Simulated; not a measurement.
# Sc2Ta3O: a trial structure relaxed

The task: take a trial cell of Sc2Ta3O to zero force and stress.

Program: an electronic-structure code. Level of theory: DFT PBE, scalar-relativistic, plane waves, PAW. These are calculated values, not measurements.

## (1) The system as given

Symmetry: P6/mmm, No. 191, hexagonal system. The conventional cell has a = 5.351 Å, b = 5.351 Å, c = 4.065 Å, α = 90.00°, β = 90.00°, γ = 120.00°. Sc (site symmetry -6m2) has 6 Ta at 2.55 Å and 3 O at 3.09 Å and 3 Sc at 3.09 Å as nearest neighbours. Around Ta (site symmetry mmm) lie 4 Sc at 2.55 Å and 4 Ta at 2.68 Å and 4 O at 3.36 Å. O (site symmetry 6/mmm) is surrounded by 6 Sc at 3.09 Å and 12 Ta at 3.36 Å.

As a file:

```
Sc Ta O
1.0
     5.35087    0.00000    0.00000
    -2.67544    4.63399    0.00000
     0.00000    0.00000    4.06459
Sc Ta O
2 3 1
Cartesian
  2.6754 1.5447 0.0000
  0.0000 3.0893 0.0000
  1.3377 2.3170 2.0323
  2.6754 0.0000 2.0323
  -1.3377 2.3170 2.0323
  0.0000 0.0000 0.0000
```

A structure generator made this guess: species swapped into a database cell of LaNi2Rh3 (P6/mmm, No. 191), with O on the La sites, Sc on the Ni sites and Ta on the Rh sites. Lengths come from tabulated atomic sizes and are only a guess.

## (2) A first look at the guess

input.yaml reads:

```yaml
crystal:
  lattice:
    - [5.35087294, 0.0, 0.0]
    - [-2.67543647, 4.6339919, 0.0]
    - [0.0, 0.0, 4.06459112]
  atoms:
    - { symbol: Sc, position: [0.66666667, 0.33333333, 0.0] }
    - { symbol: Sc, position: [0.33333333, 0.66666667, 0.0] }
    - { symbol: Ta, position: [0.5, 0.5, 0.5] }
    - { symbol: Ta, position: [0.5, 0.0, 0.5] }
    - { symbol: Ta, position: [0.0, 0.5, 0.5] }
    - { symbol: O, position: [0.0, 0.0, 0.0] }
basis:
  ecutwfc: 420
kpoints:
  mp_grid: { grid: [6, 6, 4] }
hamiltonian:
  xc: pbe
scf:
  occupations: { method: gaussian, width: 0.1 }
  lower_state_search: "off"
output:
  forces: true
  stress: true
  eigenvalues: true
```

Started as:

```bash
dft run input.yaml --threads 1 --pin off --max-ram 2560MiB --backend cpu --events-out ev --progress --plain --runs-dir out
```

What it wrote, shortened:

```text
Warning: RAYON_NUM_THREADS=1 ignored (pool sized by the plan → 1); use --threads N
[...]
Pseudopotentials: kind: paw
Pseudopotential: Sc, paw, valence charge 11, recommended cutoff 420 eV (normal), Sc.paw
Pseudopotential: Ta, paw, valence charge 13, recommended cutoff 420 eV (normal), Ta.paw
Pseudopotential: O, paw, valence charge 6, recommended cutoff 420 eV (normal), O.paw
Functional definition: PBE
[...]
Crystal: 6 atoms, lattice volume = 100.785 Å³
Basis set: ecut = 420 eV, 1975 PW (Γ), exchange–correlation on 72×72×60 points (8 copies of the dense FFT grid, shifted against one another)
Bands: 41, of which v1, the nominal top of the filled ones, is band 34 counted from 1 (33 counted from 0)
Symmetry: 24 space group operations
[...]
SCF converged after 8 iterations
Free energy (F): -34622.599459 eV
[...]
E sigma→0 (E₀):  -34622.579645 eV
Entropy (-TS):   -0.039629 eV (-6.605 meV/atom)
Fermi energy:    14.783165 eV
[...]
--- Forces (eV/Å), atoms counted from 1 ---
  atom   1  Sc     0.00000000     0.00000000     0.00000000
  atom   2  Sc    -0.00000000    -0.00000000     0.00000000
  atom   3  Ta    -0.00000000     0.00000000     0.00000000
  atom   4  Ta     0.00000000     0.00000000     0.00000000
  atom   5  Ta     0.00000000     0.00000000     0.00000000
  atom   6  O      0.00000000     0.00000000     0.00000000
[...]
--- Stress (GPa, compression-positive) ---
       22.036195       0.000000       0.000000
        0.000000      22.036195       0.000000
        0.000000       0.000000      58.061428
  P = ⅓ Tr σ = 34.0446 GPa (340.446 kbar)
--- Band table (eV; the first three rows and the last of 21) ---
[...]
```

It took 9.9 s on 1 thread of Intel Xeon at 2.70GHz, shared host; peak memory 0.42 GiB.

From the probe: pressure 34.0 GPa, largest force 0.00 eV/Å, gap on this mesh none (metal). A guess like this is first relaxed loosely on the coarse mesh.

## (3) Spin check on a coarse mesh

Changes to input.yaml since step 2:

```diff
@@ -8,5 +8,5 @@
     - { symbol: Sc, position: [0.33333333, 0.66666667, 0.0] }
-    - { symbol: Ta, position: [0.5, 0.5, 0.5] }
-    - { symbol: Ta, position: [0.5, 0.0, 0.5] }
-    - { symbol: Ta, position: [0.0, 0.5, 0.5] }
+    - { symbol: Ta, position: [0.5, 0.5, 0.5], spin: 1.0 }
+    - { symbol: Ta, position: [0.5, 0.0, 0.5], spin: 1.0 }
+    - { symbol: Ta, position: [0.0, 0.5, 0.5], spin: 1.0 }
     - { symbol: O, position: [0.0, 0.0, 0.0] }
@@ -25 +25,4 @@
   eigenvalues: true
+  populations: true
+magnetization:
+  spin_polarized: true
```

Started as:

```bash
dft run input.yaml --threads 1 --pin off --max-ram 2560MiB --backend cpu --events-out ev --progress --plain --runs-dir out
```

What it wrote, shortened:

```text
[...]
SCF converged after 22 iterations
Magnetization: 0.3679 μB (33.6840 up, 33.3160 down)
Absolute magnetization: 0.3842 μB (∫|ρ↑−ρ↓|, with the PAW one-centre terms)
Spin contamination: 0.0154 ħ² per cell (⟨S²⟩ above its minimum at these occupations)
[...]
        0.000000       0.000000      58.042440
  P = ⅓ Tr σ = 34.0772 GPa (340.772 kbar)
--- Band table (eV; the first three rows and the last of 42) ---
[...]
--- Löwdin populations: 6 sites ---
  site symbol       q [e]    m [muB]
     0     Sc     10.7548     0.0066
     1     Sc     10.7548     0.0066
     2     Ta     12.8956     0.0636
     3     Ta     12.8956     0.0636
     4     Ta     12.8956     0.0636
     5      O      6.6113     0.1649
  spilling = 0.002870 (of n_electrons = 67.000000)
```

It took 34 s on 1 thread of Intel Xeon at 2.70GHz, shared host; peak memory 0.48 GiB.

Site by site:

| atom | moment in the atom's sphere (μB) | Löwdin electrons |
| --- | --- | --- |
| Sc1 | 0.01 | 10.75 |
| Sc2 | 0.01 | 10.75 |
| Ta3 | 0.04 | 12.90 |
| Ta4 | 0.04 | 12.90 |
| Ta5 | 0.04 | 12.90 |
| O6 | 0.16 | 6.61 |

The Löwdin counts miss 0.19 of the 67 electrons, which the atomic orbitals do not span, so they are no charges.

The same cell is solved with trial moments on Ta. The largest site moment that stays is 0.16 μB and the cell's total 0.37 μB. The workflow keeps spin only above 0.25 μB on a site, so the next run goes without spin, although a moment survived, so a magnetic state may lie a little lower.

(Part 1 of 3 ends here.)
